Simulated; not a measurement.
# BaTaI6: a trial structure relaxed

Where does this trial cell of BaTaI6 go when cell and atoms are let free?

Computed with an electronic-structure code (DFT PBE, scalar-relativistic, plane waves, PAW, unless a step's input says otherwise).

1 further run of the same task is left out (it didn't finish).

## (1) The system as given

It takes space group Fm-3m (No. 225, cubic). The conventional cell has a = 10.875 Å, b = 10.875 Å, c = 10.875 Å, α = 90.00°, β = 90.00°, γ = 90.00°. Around Ba (site symmetry m-3m) lie 12 I at 3.84 Å. Ta (site symmetry m-3m) has 12 I at 3.84 Å as nearest neighbours. I (site symmetry mmm) has 2 Ba at 3.84 Å and 2 Ta at 3.84 Å and 8 I at 3.84 Å as nearest neighbours.

Coordinates:

```xyz
8
Lattice="0.0000 5.4373 5.4373 5.4373 0.0000 5.4373 5.4373 5.4373 0.0000" Properties=species:S:1:pos:R:3 pbc="T T T"
Ba    5.4373    5.4373    5.4373
Ta    0.0000    0.0000    0.0000
I     0.0000    2.7187    2.7187
I     5.4373    2.7187    2.7187
I     2.7187    0.0000    2.7187
I     2.7187    5.4373    2.7187
I     2.7187    2.7187    0.0000
I     2.7187    2.7187    5.4373
```

Recipe of the guess: species swapped into a database cell of MnCuPt6 (Fm-3m, No. 225), with Ba on the Mn sites, Ta on the Cu sites and I on the Pt sites. Its size is a rough estimate.

## (2) Probe: one point on a coarse mesh

input.yaml

```yaml
crystal:
  lattice:
    - [0.0, 5.43732881, 5.43732881]
    - [5.43732881, 0.0, 5.43732881]
    - [5.43732881, 5.43732881, 0.0]
  atoms:
    - { symbol: Ba, position: [0.5, 0.5, 0.5] }
    - { symbol: Ta, position: [0.0, 0.0, 0.0] }
    - { symbol: I, position: [0.5, 0.0, 0.0] }
    - { symbol: I, position: [0.0, 0.5, 0.5] }
    - { symbol: I, position: [0.0, 0.5, 0.0] }
    - { symbol: I, position: [0.5, 0.0, 0.5] }
    - { symbol: I, position: [0.0, 0.0, 0.5] }
    - { symbol: I, position: [0.5, 0.5, 0.0] }
basis:
  ecutwfc: 420
kpoints:
  mp_grid: { grid: [4, 4, 4] }
hamiltonian:
  xc: pbe
scf:
  occupations: { method: gaussian, width: 0.1 }
  lower_state_search: "off"
output:
  forces: true
  stress: true
  eigenvalues: true
```

On the command line:

```sh
$ dft run input.yaml --threads 1 --pin off --max-ram 2048MiB --backend cpu --events-out ev --progress --plain --runs-dir out
```

The log of the run, shortened:

```text
[...]
SCF converged after 9 iterations
Free energy (F): -60957.346894 eV
[...]
E sigma→0 (E₀):  -60957.287146 eV
Entropy (-TS):   -0.119495 eV (-14.937 meV/atom)
Fermi energy:    6.435584 eV
[...]
--- Forces (eV/Å), atoms counted from 1 ---
  atom   1  Ba     0.00000000    -0.00000000     0.00000000
  atom   2  Ta    -0.00000000     0.00000000     0.00000000
  atom   3  I      0.00000000    -0.00000000     0.00000000
  atom   4  I      0.00000000    -0.00000000    -0.00000000
  atom   5  I      0.00000000    -0.00000000    -0.00000000
  atom   6  I      0.00000000    -0.00000000    -0.00000000
  atom   7  I      0.00000000    -0.00000000    -0.00000000
  atom   8  I      0.00000000    -0.00000000    -0.00000000
[...]
--- Stress (GPa, compression-positive) ---
       -3.090941      -0.000000      -0.000000
        0.000000      -3.090941       0.000000
        0.000000      -0.000000      -3.090941
  P = ⅓ Tr σ = -3.0909 GPa (-30.909 kbar)
--- Band table (eV; the first three rows and the last of 8) ---
[...]
```

Run time: 13 s. Hardware: 1 thread of Arm Neoverse V2, shared host; peak memory 0.69 GiB.

Read-out: pressure -3.1 GPa, largest force 0.00 eV/Å, gap on this mesh none (metal). The coarse relaxation is skipped.

(Part 1 of 3 ends here.)
